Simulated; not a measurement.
# K3TbTe2: one candidate of a structure search, part 2 of 4

Where does this trial cell of K3TbTe2 go when cell and atoms are let free?

DFT PBE, scalar-relativistic, plane waves, PAW; 4f electrons in the core of a trivalent norm-conserving potential.

### 3 A loose first relaxation

File input.yaml:

```yaml
crystal:
  lattice:
    - [3.32413401, 1.91918967, 5.51030245]
    - [-3.32413401, 1.91918967, 5.51030245]
    - [0.0, -3.83837934, 5.51030245]
  atoms:
    - { symbol: K, position: [0.0, 0.5, 0.5] }
    - { symbol: K, position: [0.5, 0.0, 0.5] }
    - { symbol: K, position: [0.5, 0.5, 0.0] }
    - { symbol: Tb, position: [0.5, 0.5, 0.5] }
    - { symbol: Te, position: [0.87487203, 0.87487203, 0.87487203] }
    - { symbol: Te, position: [0.12512797, 0.12512797, 0.12512797] }
basis:
  ecutwfc: 690
kpoints:
  mp_grid: { grid: [3, 3, 3] }
hamiltonian:
  xc: pbe
  pseudopotentials:
    kind: paw
    paw: { Tb: "pseudopotentials/pbe/nc/lanthanide_3plus/Tb.nc.paw" }
scf:
  occupations: { method: gaussian, width: 0.1 }
  lower_state_search: "off"
output:
  forces: true
  stress: true
  eigenvalues: true
relax:
  adjacent_minimum: "off"
  f_tol: 0.04
  max_steps: 70
  cell: { stress_tol: 0.4 }
```

Launch:

```
$ dft run input.yaml --threads 1 --pin off --max-ram 2560MiB --backend cpu --events-out ev --progress --plain --runs-dir out
```

Output:

```text
Warning: RAYON_NUM_THREADS=1 ignored (pool sized by the plan → 1); use --threads N
Tb: read from a norm-conserving record beside PAW files; such a site has no one-centre terms, and under a hybrid no exact exchange with its core (scaled_semilocal), whatever hamiltonian.pseudopotentials.frozen_core_exchange says
Engine: dft, x86_64-unknown-linux-gnu
Pseudopotentials: kind: paw
Pseudopotential: K, paw, valence charge 9, recommended cutoff 420 eV (normal), K.paw
Pseudopotential: Tb, nc, valence charge 11, recommended cutoff 680.284656 eV (normal), <dir>
Pseudopotential: Te, paw, valence charge 16, recommended cutoff 420 eV (normal), Te.paw
Functional definition: PBE
  parameter kappa = 0.804
  parameter beta = 0.06672455060314922
  exchange = pbe_x(kappa = kappa, mu = beta*pi^2/3)
  correlation = pbe_c(beta = beta)
Crystal: 6 atoms, lattice volume = 210.923 Å³
Basis set: ecut = 690 eV, 8705 PW (Γ), exchange–correlation on 120×120×120 points (8 copies of the dense FFT grid, shifted against one another)
Bands: 42, of which v1, the nominal top of the filled ones, is band 35 counted from 1 (34 counted from 0)
Symmetry: 12 space group operations
Space group: R-3m (ITA 166), of the structure as read, at distance tolerance 6.0e-5 Å
k-points: 6 of 27
Non-local potential: K, projectors of the file, l = 0: 3, l = 1: 2, l = 2: 2
Non-local potential: Tb, projectors of the file, l = 0: 2, l = 1: 2, l = 2: 2, l = 3: 1
Non-local potential: Te, projectors of the file, l = 0: 2, l = 1: 2, l = 2: 2, l = 3: 2
PAW form: soft (Blöchl's): semilocal exchange-correlation on the pseudo side does not see the compensation charge
PAW one-centre angular grid: K, 110 points (default); XC on 64 Gauss nodes
PAW one-centre angular grid: Te, 590 points (default); XC on 64 Gauss nodes
Initial density: superposition of atomic densities (chi_scale 0.1, normalization cell, long waves kept (reshape's long-wave potential 0.01 eV rms))
Initial wavefunctions: pseudopotential atomic-orbital guess
Functional: x = pbe(κ = 0.804, μ = 0.2195149727645171), c = pbe(β = 0.06672455060314922)
SCF iter   1: F=—  HF=-19738.547606 eV  |F-HF|=—  |Δ(HF+E_count)|=         —  Δρ=5.33e-2  dr2=2.53e1  ethr=3.10e-3  ⟨swp⟩=9.7  Hψ=1308  notcnv=0
preconditioner: auto → Kerker (q_TF=auto, 2.270 Å⁻¹)  [metal: Δε(μ)=0.042 eV  Ē_g=4.160 eV  σ=0.100 eV  W_gap=0.23  n_scr=50 (ndim 8)  ℏωp=10.8 eV  f_vac=0.000  D(μ)=9.63/eV (n_scr^D=64)]
SCF iter   2: F=—  HF=-19735.050088 eV  |F-HF|=—  |Δ(HF+E_count)|=    3.50e0  Δρ=2.05e-2  dr2=2.82e0  ethr=3.10e-3  ⟨swp⟩=3.3  Hψ=602  notcnv=0  defer=5
preconditioner: auto → Resta (q_TF=auto, 2.270 Å⁻¹)  ε∞=5.9  [insulator: Δε(μ)=0.195 eV  Ē_g=4.911 eV  σ=0.100 eV  W_gap=0.81  n_scr=50 (ndim 8)  ℏωp=10.8 eV  f_vac=0.000  D(μ)=1.08/eV (n_scr^D=0)  ε∞_Penn≈5.9]
SCF iter   3: F=—  HF=-19734.356616 eV  |F-HF|=—  |Δ(HF+E_count)|=   6.93e-1  Δρ=9.26e-3  dr2=5.40e-1  ethr=3.10e-3  ⟨swp⟩=3.3  Hψ=397  notcnv=0  defer=8
SCF iter   4: F=—  HF=-19734.213094 eV  |F-HF|=—  |Δ(HF+E_count)|=   1.44e-1  Δρ=2.46e-3  dr2=2.80e-2  ethr=7.72e-4  ⟨swp⟩=3.3  Hψ=377  notcnv=0  defer=8
SCF iter   5: F=—  HF=-19734.210791 eV  |F-HF|=—  |Δ(HF+E_count)|=   2.30e-3  Δρ=7.90e-4  dr2=1.88e-3  ethr=4.00e-5  ⟨swp⟩=2.5  Hψ=409  notcnv=0  defer=6
SCF iter   6: F=—  HF=-19734.211193 eV  |F-HF|=—  |Δ(HF+E_count)|=   4.02e-4  Δρ=1.51e-4  dr2=5.12e-5  ethr=2.69e-6  ⟨swp⟩=3.0  Hψ=383  notcnv=0  defer=6
SCF iter   7: F=—  HF=-19734.211389 eV  |F-HF|=—  |Δ(HF+E_count)|=   1.97e-4  Δρ=4.69e-5  dr2=6.79e-6  ethr=7.32e-8  ⟨swp⟩=2.7  Hψ=463  notcnv=0  defer=6
SCF iter   8: F=—  HF=-19734.211393 eV  |F-HF|=—  |Δ(HF+E_count)|=   3.21e-6  Δρ=1.36e-5  dr2=7.89e-7  ethr=9.71e-9  ⟨swp⟩=3.0  Hψ=435  notcnv=0  defer=6
SCF iter   9: F=-19734.211393 eV  HF=-19734.211393 eV  |F-HF|=4.57e-8  |Δ(HF+E_count)|=   1.01e-7  Δρ=4.72e-6  dr2=9.17e-8  ethr=1.43e-10  ⟨swp⟩=15.8  Hψ=1488  notcnv=0
SCF 1 converged in 9 iterations: F = -19734.211393 eV  dr2 = 9.17e-8
relax step   1: F+E_penalty+E_count = -19734.21139273 eV  Δ(F+E_penalty+E_count) = +0.000e0 eV  max|allowed force component| = 4.129e-1 eV/Å  Δτ_max = 0.0000 Å  P = +0.202 GPa  Ω = 210.923 Å³  (9 SCF iters, dr2 threshold 1.00e-7 eV, accepted)
Crystal: 6 atoms, lattice volume = 211.543 Å³
Basis set: ecut = 690 eV, 8725 PW (Γ), exchange–correlation on 120×120×120 points (8 copies of the dense FFT grid, shifted against one another)
Initial density: handed on by an earlier stage of this run
Initial wavefunctions: those handed on with the density
iter 1 solved again at ethr=1.32e-4 eV; its pass at ethr=3.10e-3 eV (dr2=9.22e-2 eV) is discarded
SCF iter   1: F=—  HF=-19734.569852 eV  |F-HF|=—  |Δ(HF+E_count)|=         —  Δρ=5.18e-3  dr2=9.28e-2  ethr=1.32e-4  ⟨swp⟩=2.7  Hψ=1436  notcnv=0
preconditioner: auto → Resta (q_TF=auto, 2.269 Å⁻¹)  ε∞=5.1  [insulator: Δε(μ)=0.137 eV  Ē_g=5.335 eV  σ=0.100 eV  W_gap=0.64  n_scr=52 (ndim 8)  ℏωp=10.8 eV  f_vac=0.000  D(μ)=1.78/eV (n_scr^D=8)  ε∞_Penn≈5.1]
SCF iter   2: F=—  HF=-19734.544433 eV  |F-HF|=—  |Δ(HF+E_count)|=   2.54e-2  Δρ=2.15e-3  dr2=1.39e-2  ethr=1.32e-4  ⟨swp⟩=2.3  Hψ=437  notcnv=0
SCF iter   3: F=—  HF=-19734.540682 eV  |F-HF|=—  |Δ(HF+E_count)|=   3.75e-3  Δρ=5.16e-4  dr2=5.92e-4  ethr=1.99e-5  ⟨swp⟩=2.8  Hψ=444  notcnv=0
SCF iter   4: F=—  HF=-19734.540884 eV  |F-HF|=—  |Δ(HF+E_count)|=   2.02e-4  Δρ=1.15e-4  dr2=5.44e-5  ethr=8.45e-7  ⟨swp⟩=2.0  Hψ=424  notcnv=0
SCF iter   5: F=—  HF=-19734.540899 eV  |F-HF|=—  |Δ(HF+E_count)|=   1.51e-5  Δρ=3.97e-5  dr2=9.13e-6  ethr=7.77e-8  ⟨swp⟩=3.2  Hψ=377  notcnv=0
SCF iter   6: F=-19734.540900 eV  HF=-19734.540900 eV  |F-HF|=1.24e-7  |Δ(HF+E_count)|=   2.22e-7  Δρ=1.35e-5  dr2=3.80e-7  ethr=8.57e-10  ⟨swp⟩=7.5  Hψ=1498  notcnv=0
SCF 2 converged in 6 iterations: F = -19734.540900 eV  dr2 = 3.80e-7
relax step   2: F+E_penalty+E_count = -19734.54089982 eV  Δ(F+E_penalty+E_count) = -3.295e-1 eV  max|allowed force component| = 8.048e-2 eV/Å  Δτ_max = 0.1017 Å  P = +0.005 GPa  Ω = 211.543 Å³  energy of the carried Pulay correction = -4.785e-6 eV  (6 SCF iters, dr2 threshold 6.00e-7 eV, accepted)
Crystal: 6 atoms, lattice volume = 209.301 Å³
Basis set: ecut = 690 eV, 8629 PW (Γ), exchange–correlation on 120×120×120 points (8 copies of the dense FFT grid, shifted against one another)
iter 1 solved again at ethr=7.38e-5 eV; its pass at ethr=3.10e-3 eV (dr2=5.17e-2 eV) is discarded
SCF iter   1: F=—  HF=-19734.682868 eV  |F-HF|=—  |Δ(HF+E_count)|=         —  Δρ=3.10e-3  dr2=5.23e-2  ethr=7.38e-5  ⟨swp⟩=3.0  Hψ=1484  notcnv=0
preconditioner: auto → Resta (q_TF=auto, 2.273 Å⁻¹)  ε∞=5.0  [insulator: Δε(μ)=0.223 eV  Ē_g=5.447 eV  σ=0.100 eV  W_gap=0.87  n_scr=46 (ndim 8)  ℏωp=10.9 eV  f_vac=0.000  D(μ)=0.83/eV (n_scr^D=0)  ε∞_Penn≈5.0]
SCF iter   2: F=—  HF=-19734.671772 eV  |F-HF|=—  |Δ(HF+E_count)|=   1.11e-2  Δρ=1.38e-3  dr2=8.58e-3  ethr=7.38e-5  ⟨swp⟩=2.0  Hψ=292  notcnv=0
SCF iter   3: F=—  HF=-19734.670298 eV  |F-HF|=—  |Δ(HF+E_count)|=   1.47e-3  Δρ=4.65e-4  dr2=8.31e-4  ethr=1.23e-5  ⟨swp⟩=2.2  Hψ=342  notcnv=0
SCF iter   4: F=—  HF=-19734.670331 eV  |F-HF|=—  |Δ(HF+E_count)|=   3.24e-5  Δρ=1.34e-4  dr2=6.91e-5  ethr=1.19e-6  ⟨swp⟩=2.0  Hψ=326  notcnv=0
SCF iter   5: F=—  HF=-19734.670519 eV  |F-HF|=—  |Δ(HF+E_count)|=   1.89e-4  Δρ=4.22e-5  dr2=6.13e-6  ethr=9.87e-8  ⟨swp⟩=2.3  Hψ=456  notcnv=0
SCF iter   6: F=-19734.670522 eV  HF=-19734.670521 eV  |F-HF|=2.17e-7  |Δ(HF+E_count)|=   1.98e-6  Δρ=1.23e-5  dr2=3.59e-7  ethr=8.57e-10  ⟨swp⟩=8.0  Hψ=1516  notcnv=0
SCF 3 converged in 6 iterations: F = -19734.670522 eV  dr2 = 3.59e-7
relax step   3: F+E_penalty+E_count = -19734.67052163 eV  Δ(F+E_penalty+E_count) = -1.296e-1 eV  max|allowed force component| = 1.443e-1 eV/Å  Δτ_max = 0.0326 Å  P = +0.167 GPa  Ω = 209.301 Å³  energy of the carried Pulay correction = +1.257e-5 eV  (6 SCF iters, dr2 threshold 6.00e-7 eV, accepted)
Crystal: 6 atoms, lattice volume = 209.876 Å³
Basis set: ecut = 690 eV, 8703 PW (Γ), exchange–correlation on 120×120×120 points (8 copies of the dense FFT grid, shifted against one another)
iter 1 solved again at ethr=2.08e-5 eV; its pass at ethr=3.10e-3 eV (dr2=1.46e-2 eV) is discarded
SCF iter   1: F=—  HF=-19734.702091 eV  |F-HF|=—  |Δ(HF+E_count)|=         —  Δρ=2.76e-3  dr2=1.51e-2  ethr=2.08e-5  ⟨swp⟩=2.8  Hψ=1466  notcnv=0
preconditioner: auto → Resta (q_TF=auto, 2.272 Å⁻¹)  ε∞=7.8  [insulator: Δε(μ)=0.255 eV  Ē_g=3.680 eV  σ=0.100 eV  W_gap=0.92  n_scr=46 (ndim 8)  ℏωp=9.6 eV  f_vac=0.000  D(μ)=0.60/eV (n_scr^D=0)  ε∞_Penn≈7.8]
SCF iter   2: F=—  HF=-19734.698827 eV  |F-HF|=—  |Δ(HF+E_count)|=   3.26e-3  Δρ=1.37e-3  dr2=3.89e-3  ethr=2.08e-5  ⟨swp⟩=2.3  Hψ=404  notcnv=0
SCF iter   3: F=—  HF=-19734.698395 eV  |F-HF|=—  |Δ(HF+E_count)|=   4.33e-4  Δρ=3.39e-4  dr2=5.70e-4  ethr=5.56e-6  ⟨swp⟩=2.8  Hψ=428  notcnv=0
SCF iter   4: F=—  HF=-19734.698590 eV  |F-HF|=—  |Δ(HF+E_count)|=   1.95e-4  Δρ=8.79e-5  dr2=4.17e-5  ethr=8.14e-7  ⟨swp⟩=2.3  Hψ=302  notcnv=0
SCF iter   5: F=—  HF=-19734.698598 eV  |F-HF|=—  |Δ(HF+E_count)|=   8.10e-6  Δρ=2.53e-5  dr2=2.18e-6  ethr=5.95e-8  ⟨swp⟩=3.7  Hψ=487  notcnv=0
SCF iter   6: F=-19734.698599 eV  HF=-19734.698599 eV  |F-HF|=1.37e-7  |Δ(HF+E_count)|=   1.20e-6  Δρ=9.76e-6  dr2=4.42e-7  ethr=8.57e-10  ⟨swp⟩=8.8  Hψ=1216  notcnv=0
SCF 4 converged in 6 iterations: F = -19734.698599 eV  dr2 = 4.42e-7
relax step   4: F+E_penalty+E_count = -19734.69859932 eV  Δ(F+E_penalty+E_count) = -2.808e-2 eV  max|allowed force component| = 1.381e-1 eV/Å  Δτ_max = 0.0537 Å  P = +0.077 GPa  Ω = 209.876 Å³  energy of the carried Pulay correction = +8.104e-6 eV  (6 SCF iters, dr2 threshold 6.00e-7 eV, accepted)
Crystal: 6 atoms, lattice volume = 209.472 Å³
Basis set: ecut = 690 eV, 8619 PW (Γ), exchange–correlation on 120×120×120 points (8 copies of the dense FFT grid, shifted against one another)
iter 1 solved again at ethr=2.29e-4 eV; its pass at ethr=3.10e-3 eV (dr2=1.61e-1 eV) is discarded
SCF iter   1: F=—  HF=-19734.779643 eV  |F-HF|=—  |Δ(HF+E_count)|=         —  Δρ=8.81e-3  dr2=1.65e-1  ethr=2.29e-4  ⟨swp⟩=2.0  Hψ=1379  notcnv=0
preconditioner: auto → Resta (q_TF=auto, 2.273 Å⁻¹)  ε∞=7.8  [insulator: Δε(μ)=0.248 eV  Ē_g=3.693 eV  σ=0.100 eV  W_gap=0.91  n_scr=46 (ndim 8)  ℏωp=9.6 eV  f_vac=0.000  D(μ)=0.63/eV (n_scr^D=0)  ε∞_Penn≈7.8]
SCF iter   2: F=—  HF=-19734.737916 eV  |F-HF|=—  |Δ(HF+E_count)|=   4.17e-2  Δρ=4.18e-3  dr2=3.62e-2  ethr=2.29e-4  ⟨swp⟩=2.2  Hψ=452  notcnv=0
SCF iter   3: F=—  HF=-19734.731436 eV  |F-HF|=—  |Δ(HF+E_count)|=   6.48e-3  Δρ=1.04e-3  dr2=4.15e-3  ethr=5.18e-5  ⟨swp⟩=2.5  Hψ=436  notcnv=0
SCF iter   4: F=—  HF=-19734.731798 eV  |F-HF|=—  |Δ(HF+E_count)|=   3.63e-4  Δρ=2.67e-4  dr2=4.14e-4  ethr=5.93e-6  ⟨swp⟩=2.2  Hψ=294  notcnv=0
SCF iter   5: F=—  HF=-19734.732060 eV  |F-HF|=—  |Δ(HF+E_count)|=   2.62e-4  Δρ=6.93e-5  dr2=1.78e-5  ethr=5.92e-7  ⟨swp⟩=3.5  Hψ=488  notcnv=0
SCF iter   6: F=—  HF=-19734.732069 eV  |F-HF|=—  |Δ(HF+E_count)|=   8.27e-6  Δρ=1.79e-5  dr2=1.10e-6  ethr=2.54e-8  ⟨swp⟩=2.7  Hψ=381  notcnv=0
SCF iter   7: F=-19734.732069 eV  HF=-19734.732069 eV  |F-HF|=1.03e-8  |Δ(HF+E_count)|=   4.31e-7  Δρ=4.93e-6  dr2=9.01e-8  ethr=8.57e-10  ⟨swp⟩=9.2  Hψ=1185  notcnv=0
SCF 5 converged in 7 iterations: F = -19734.732069 eV  dr2 = 9.01e-8
relax step   5: F+E_penalty+E_count = -19734.73206918 eV  Δ(F+E_penalty+E_count) = -3.347e-2 eV  max|allowed force component| = 3.210e-2 eV/Å  Δτ_max = 0.1789 Å  P = +0.085 GPa  Ω = 209.472 Å³  energy of the carried Pulay correction = +1.125e-5 eV  (7 SCF iters, dr2 threshold 6.00e-7 eV, accepted)
Basis set: ecut = 690 eV, 8619 PW (Γ), exchange–correlation on 128×128×128 points (8 copies of the dense FFT grid, shifted against one another)
Initial wavefunctions: pseudopotential atomic-orbital guess (no wavefunctions were taken with the density)
iter 1 solved again at ethr=1.60e-6 eV; its pass at ethr=3.10e-3 eV (dr2=1.12e-3 eV) is discarded
SCF iter   1: F=—  HF=-19734.736217 eV  |F-HF|=—  |Δ(HF+E_count)|=         —  Δρ=2.42e-4  dr2=9.18e-6  ethr=1.60e-6  ⟨swp⟩=3.5  Hψ=1941  notcnv=0
preconditioner: auto → Resta (q_TF=auto, 2.273 Å⁻¹)  ε∞=7.8  [insulator: Δε(μ)=0.219 eV  Ē_g=3.672 eV  σ=0.100 eV  W_gap=0.87  n_scr=46 (ndim 8)  ℏωp=9.6 eV  f_vac=0.002  D(μ)=0.86/eV (n_scr^D=0)  ε∞_Penn≈7.8]
SCF iter   2: F=—  HF=-19734.736503 eV  |F-HF|=—  |Δ(HF+E_count)|=   2.86e-4  Δρ=1.26e-4  dr2=2.45e-6  ethr=1.31e-8  ⟨swp⟩=2.7  Hψ=475  notcnv=0
SCF iter   3: F=—  HF=-19734.736528 eV  |F-HF|=—  |Δ(HF+E_count)|=   2.52e-5  Δρ=2.60e-6  dr2=7.05e-9  ethr=3.50e-9  ⟨swp⟩=2.0  Hψ=462  notcnv=0
SCF iter   4: F=-19734.736528 eV  HF=-19734.736528 eV  |F-HF|=6.26e-10  |Δ(HF+E_count)|=   1.54e-8  Δρ=6.90e-7  dr2=1.49e-9  ethr=5.49e-12  ⟨swp⟩=9.3  Hψ=1128  notcnv=0
SCF 6 converged in 4 iterations: F = -19734.736528 eV  dr2 = 1.49e-9
relax step   6: F+E_penalty+E_count = -19734.73652831 eV  Δ(F+E_penalty+E_count) = -4.459e-3 eV  max|allowed force component| = 3.202e-2 eV/Å  Δτ_max = 0.0000 Å  P = +0.120 GPa  Ω = 209.472 Å³  stress off target by 2.87e-1 GPa  SCF on the basis re-selected at this cell (its energy is not comparable with the rows above)  (4 SCF iters)
basis re-selected at this cell: Δ(F+E_penalty+E_count) = -4.459e-3 eV, ΔP = +0.035 GPa vs the last step (what re-selecting the basis moved, of the pressure what is left beyond the Pulay correction that the steps carried, after the strain that the cell walked since its last selection, with what the two solves' SCF thresholds leave and, on support functions, any second-order correction that the steps lacked; it is no measure of the basis error at this ecutwfc). The dense FFT grid was sized anew with the basis: this SCF ran on 64×64×64 points, the steps before it on 60×60×60, so part of this shift can come from that change (see relax.cell in the input reference). This SCF's stress stands 2.87e-1 GPa from its target on what of the cell is left free (relax.cell.stress_tol is 4.00e-1 GPa) and its largest allowed force component is 3.20e-2 eV/Å (relax.f_tol is 4.00e-2 eV/Å): within both
SCF converged after 4 iterations
Free energy (F): -19734.736528 eV
Harris-Foulkes:  -19734.736528 eV  (|F-HF|=6.26e-10)
Internal energy: -19734.732262 eV  (E = F + TS)
E sigma→0 (E₀):  -19734.734395 eV
Entropy (-TS):   -0.004266 eV (-0.711 meV/atom)
Fermi energy:    7.681147 eV
--- Per-component energies (eV) ---
  E_band       = -997.797103
  E_kinetic    = 1401.553258
  E_local      = -5067.297520  (includes V_loc(G=0)·N_el)
  E_nonlocal   = -549.143169
  E_hartree    = 2482.439603
  E_xc         = -946.107085
  E_vxc        = -898.685553  (∫ρ·V_xc dr)
  E_paw        = -11671.656898  (= ΣΔE_a)
  E_vpaw       = -849.102938  (= ΣTr[D̂ρ^β])
  E_aug_tail   = 0.000090  (compensation charges beyond the density's cutoff)
  E_ewald      = -5384.520542
  E_smearing   = -0.004266  (= −TS)
  E_closure    = -0.000000  (closes the sum)
  Σ components = -19734.736528   (vs F -19734.736528, Δ=0.00e0)
--- Forces (eV/Å), atoms counted from 1 ---
  atom   1  K     -0.00000000     0.00000000     0.00000000
  atom   2  K     -0.00000000     0.00000000    -0.00000000
  atom   3  K      0.00000000    -0.00000000    -0.00000000
  atom   4  Tb     0.00000000     0.00000000    -0.00000000
  atom   5  Te    -0.00000000     0.00000000    -0.03202018
  atom   6  Te     0.00000000    -0.00000000     0.03202018
  max |Σ_I F_I| component: 2.89e-19 eV/Å
--- Stress (GPa, compression-positive) ---
        0.036657       0.000000      -0.000000
        0.000000       0.036657       0.000000
       -0.000000       0.000000       0.287060
  P = ⅓ Tr σ = 0.1201 GPa (1.201 kbar)
--- Band table (eV; the first three rows and the last of 6) ---
  k-point 0: bands = ["-39.9688", "-29.0075", "-29.0075", "-29.0070", "-29.0070", "-28.9915", "-28.9915", "-28.9902", "-28.9902", "-28.9839", "-28.9838", "-25.0581", "-24.7873", "-24.7873", "-16.6721", "-16.6721", "-16.4296", "-9.5704", "-8.7962", "-8.7962", "-8.4665", "-8.1938", "-8.1938", "-7.9029", "-7.8542", "-7.8542", "-3.5291", "-2.6488", "4.3526", "4.3526", "4.5315", "5.7650", "5.8007", "5.8007", "5.8800", "7.7715", "7.7715", "8.3404", "8.7978", "9.9749", "9.9749", "10.6096"]
  k-point 1: bands = ["-39.9688", "-29.0078", "-29.0076", "-29.0068", "-29.0067", "-28.9916", "-28.9914", "-28.9905", "-28.9902", "-28.9839", "-28.9838", "-25.0026", "-24.8466", "-24.7876", "-16.6730", "-16.6723", "-16.4283", "-9.3090", "-8.7532", "-8.5842", "-8.4074", "-8.2971", "-8.2036", "-8.2013", "-8.1187", "-7.8685", "-3.3149", "-2.8431", "3.9176", "4.4627", "4.5483", "5.5442", "5.6067", "5.9286", "7.0043", "8.0626", "8.2341", "8.6297", "9.0876", "9.5687", "9.5951", "9.8997"]
  k-point 2: bands = ["-39.9688", "-29.0078", "-29.0076", "-29.0068", "-29.0067", "-28.9916", "-28.9913", "-28.9906", "-28.9902", "-28.9840", "-28.9837", "-25.0027", "-24.8465", "-24.7877", "-16.6731", "-16.6719", "-16.4272", "-9.3110", "-8.7529", "-8.5842", "-8.4140", "-8.2967", "-8.2051", "-8.1993", "-8.1195", "-7.8688", "-3.2837", "-2.8730", "4.0466", "4.4132", "4.7100", "5.0730", "5.6339", "6.1099", "7.1879", "7.9158", "8.4250", "8.7925", "9.3388", "9.4366", "9.6234", "9.6806"]
  k-point 5: bands = ["-39.9688", "-29.0078", "-29.0076", "-29.0068", "-29.0067", "-28.9916", "-28.9914", "-28.9905", "-28.9902", "-28.9841", "-28.9836", "-25.0028", "-24.8465", "-24.7877", "-16.6728", "-16.6719", "-16.4261", "-9.3124", "-8.7537", "-8.5846", "-8.4208", "-8.2967", "-8.2053", "-8.1987", "-8.1192", "-7.8688", "-3.2362", "-2.9173", "3.8591", "4.4277", "4.6450", "5.4637", "5.6919", "6.1725", "7.5521", "8.0921", "8.2997", "8.5190", "9.1731", "9.4223", "9.5744", "9.6217"]
--- Relaxed structure (5 steps of the walk, 5 accepted, 1 SCFs on fresh bases) ---
  F+E_penalty+E_count = -19734.73652831 eV   max|allowed force component| = 3.202e-2 eV/Å   (the final SCF, on the basis selected at the relaxed cell)
  cell:  # Å, volume = 209.4720 Å³
    - [3.0858237380298026, 1.7816011658232436, 6.350284211043019]
    - [-3.0858237380298026, 1.7816011658232436, 6.350284211043019]
    - [4.589881547761639e-33, -3.5632023316464876, 6.350284211043019]
  atoms:
    - { symbol: K, position: [0.0, 0.5, 0.5] }
    - { symbol: K, position: [0.5, 0.0, 0.5] }
    - { symbol: K, position: [0.5, 0.5, -5.551115123125783e-17] }
    - { symbol: Tb, position: [0.4999999999999999, 0.4999999999999999, 0.4999999999999999] }
    - { symbol: Te, position: [0.8808182321350038, 0.8808182321350038, 0.8808182321350037] }
    - { symbol: Te, position: [0.11918176786499639, 0.11918176786499639, 0.11918176786499639] }
```

It took 1.8 min on 1 thread of Intel Xeon at 2.50GHz (Skylake/Cascade Lake), shared host; peak memory 0.65 GiB.

Step by step:

| step | energy from step 1 (eV/cell) | largest force component (eV/Å) | pressure (GPa) | volume (Å³) |
| --- | --- | --- | --- | --- |
| 1 | 0.0000 | 0.4129 | 0.20 | 210.92 |
| 2 | -0.3295 | 0.0805 | 0.00 | 211.54 |
| 3 | -0.4591 | 0.1443 | 0.17 | 209.30 |
| 4 | -0.4872 | 0.1381 | 0.08 | 209.88 |
| 5 | -0.5207 | 0.0321 | 0.09 | 209.47 |
| 6 | -0.5251 | 0.0320 | 0.12 | 209.47 |

Step 1 is the start. Step 6 repeats the geometry before it on a plane-wave basis chosen anew for that cell, so its energy need not be comparable with the rows above.

Lengths and angles in the start's conventional setting:

|  | before | after | change |
| --- | --- | --- | --- |
| a (Å) | 6.648 | 6.172 | -7.2 % |
| b (Å) | 6.648 | 6.172 | -7.2 % |
| c (Å) | 16.531 | 19.051 | +15.2 % |
| volume (Å³/atom) | 35.15 | 34.91 | -0.7 % |
| shortest distance (Å) | 3.324 | 3.086 | -7.2 % |
| space group (0.01 Å) | R-3m | R-3m | same |

Forces and stress were held to the start's 12 operations: a distortion of lower symmetry was not tested.

[end of part 2 of 4]
